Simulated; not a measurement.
# PdPtSe2: a trial structure relaxed

Aim: relax a trial structure of PdPtSe2 and see where it ends.

Method: DFT PBE, scalar-relativistic, plane waves, PAW.

## (1) The system as given

It takes space group P4/mmm (No. 123, tetragonal). The conventional cell has a = 3.828 Å, b = 3.828 Å, c = 5.404 Å, α = 90.00°, β = 90.00°, γ = 90.00°. Around Pd (site symmetry 4/mmm) lie 6 Se at 2.70 to 2.71 Å. Pt (site symmetry 4/mmm) is surrounded by 6 Se at 2.70 to 2.71 Å. Around Se (site symmetry 4/mmm) lie 2 Pd at 2.70 Å and 4 Pt at 2.71 Å. Se (site symmetry 4/mmm) is surrounded by 2 Pt at 2.70 Å and 4 Pd at 2.71 Å.

Structure file:

```xyz
4
Lattice="3.8285 0.0000 0.0000 0.0000 3.8285 0.0000 0.0000 0.0000 5.4042" Properties=species:S:1:pos:R:3 pbc="T T T"
Pd    0.0000    0.0000    0.0000
Pt    1.9142    1.9142    2.7021
Se    0.0000    0.0000    2.7021
Se    1.9142    1.9142    0.0000
```

The cell is invented: species swapped into a database cell of AgSbSe2 (P4/mmm, No. 123), with Pd on the Ag sites and Pt on the Sb sites. Its size is a rough estimate.

## (2) Probe: one point on a coarse mesh

input.yaml

```yaml
crystal:
  lattice:
    - [3.82846767, 0.0, 0.0]
    - [0.0, 3.82846767, 0.0]
    - [0.0, 0.0, 5.40419851]
  atoms:
    - { symbol: Pd, position: [0.0, 0.0, 0.0] }
    - { symbol: Pt, position: [0.5, 0.5, 0.5] }
    - { symbol: Se, position: [0.0, 0.0, 0.5] }
    - { symbol: Se, position: [0.5, 0.5, 0.0] }
basis:
  ecutwfc: 420
kpoints:
  mp_grid: { grid: [4, 4, 4] }
hamiltonian:
  xc: pbe
scf:
  occupations: { method: gaussian, width: 0.1 }
  lower_state_search: "off"
output:
  forces: true
  stress: true
  eigenvalues: true
```

The run is started by

```bash
$ dft run input.yaml --threads 1 --pin off --max-ram 2560MiB --backend cpu --events-out ev --progress --plain --runs-dir out
```

What it wrote (excerpt; [...] marks lines left out):

```text
Warning: RAYON_NUM_THREADS=1 ignored (pool sized by the plan → 1); use --threads N
[...]
Pseudopotentials: kind: paw
Pseudopotential: Pd, paw, valence charge 18, recommended cutoff 420 eV (normal), Pd.paw
Pseudopotential: Pt, paw, valence charge 18, recommended cutoff 420 eV (normal), Pt.paw
Pseudopotential: Se, paw, valence charge 16, recommended cutoff 420 eV (normal), Se.paw
Functional definition: PBE
[...]
Crystal: 4 atoms, lattice volume = 79.210 Å³
Basis set: ecut = 420 eV, 1523 PW (Γ), exchange–correlation on 54×54×80 points (8 copies of the dense FFT grid, shifted against one another)
Bands: 41, of which v1, the nominal top of the filled ones, is band 34 counted from 1 (33 counted from 0)
[...]
SCF converged after 9 iterations
Free energy (F): -30434.240616 eV
[...]
E sigma→0 (E₀):  -30434.222709 eV
Entropy (-TS):   -0.035813 eV (-8.953 meV/atom)
Fermi energy:    13.421826 eV
[...]
--- Forces (eV/Å), atoms counted from 1 ---
  atom   1  Pd     0.00000000    -0.00000000     0.00000000
  atom   2  Pt     0.00000000     0.00000000     0.00000000
  atom   3  Se     0.00000000     0.00000000     0.00000000
  atom   4  Se     0.00000000     0.00000000     0.00000000
[...]
--- Stress (GPa, compression-positive) ---
       -5.458988       0.000000       0.000000
        0.000000      -5.458988       0.000000
        0.000000       0.000000      -7.329315
  P = ⅓ Tr σ = -6.0824 GPa (-60.824 kbar)
--- Band table (eV; the first three rows and the last of 18) ---
[...]
```


Read-out: pressure -6.1 GPa, largest force 0.00 eV/Å, gap on this mesh none (metal). A cheap, loose relaxation comes first.

## (3) Spin check on a coarse mesh

input.yaml: that of step 2 with these lines changed.

```diff
@@ -6,4 +6,4 @@
   atoms:
-    - { symbol: Pd, position: [0.0, 0.0, 0.0] }
-    - { symbol: Pt, position: [0.5, 0.5, 0.5] }
+    - { symbol: Pd, position: [0.0, 0.0, 0.0], spin: 1.0 }
+    - { symbol: Pt, position: [0.5, 0.5, 0.5], spin: 1.0 }
     - { symbol: Se, position: [0.0, 0.0, 0.5] }
@@ -23 +23,4 @@
   eigenvalues: true
+  populations: true
+magnetization:
+  spin_polarized: true
```

The run is started by

```bash
$ dft run input.yaml --threads 1 --pin off --max-ram 2560MiB --backend cpu --events-out ev --progress --plain --runs-dir out
```

What it wrote (excerpt; [...] marks lines left out):

```text
[...]
SCF converged after 20 iterations
Magnetization: 0.0002 μB (34.0001 up, 33.9999 down)
Absolute magnetization: 0.0002 μB (∫|ρ↑−ρ↓|, with the PAW one-centre terms)
Spin contamination: 0.0000 ħ² per cell (⟨S²⟩ above its minimum at these occupations)
[...]
       -5.458662       0.000000       0.000000
        0.000000      -5.458662       0.000000
        0.000000       0.000000      -7.329848
  P = ⅓ Tr σ = -6.0824 GPa (-60.824 kbar)
--- Band table (eV; the first three rows and the last of 36) ---
[...]
--- Löwdin populations: 4 sites ---
  site symbol       q [e]    m [muB]
     0     Pd     17.1904     0.0000
     1     Pt     17.7426     0.0001
     2     Se     16.2801     0.0001
     3     Se     16.4649     0.0000
  spilling = 0.004734 (of n_electrons = 68.000000)
```


Per atom:

| atom | Löwdin electrons |
| --- | --- |
| Pd1 | 17.19 |
| Pt2 | 17.74 |
| Se3 | 16.28 |
| Se4 | 16.46 |

The Löwdin counts miss 0.32 of the 68 electrons, which the atomic orbitals do not span, so they are no charges.

The same cell is solved with trial moments on Pd and Pt. The largest site moment that stays is 0.00 μB and the cell's total 0.00 μB. The workflow keeps spin only above 0.25 μB on a site, so the next run goes without spin.

(Part 1 of 3 ends here.)

Wall times with 4 atoms in the input, where recorded: PBE single point (3 runs), 3.8 to 17 s each; PBE cell relaxation (2 runs), 23 s to 2.7 min each. They ran on one thread of Arm Neoverse V2. Each time covers all that its run computed. The hosts were shared with other jobs. The program was a development build.
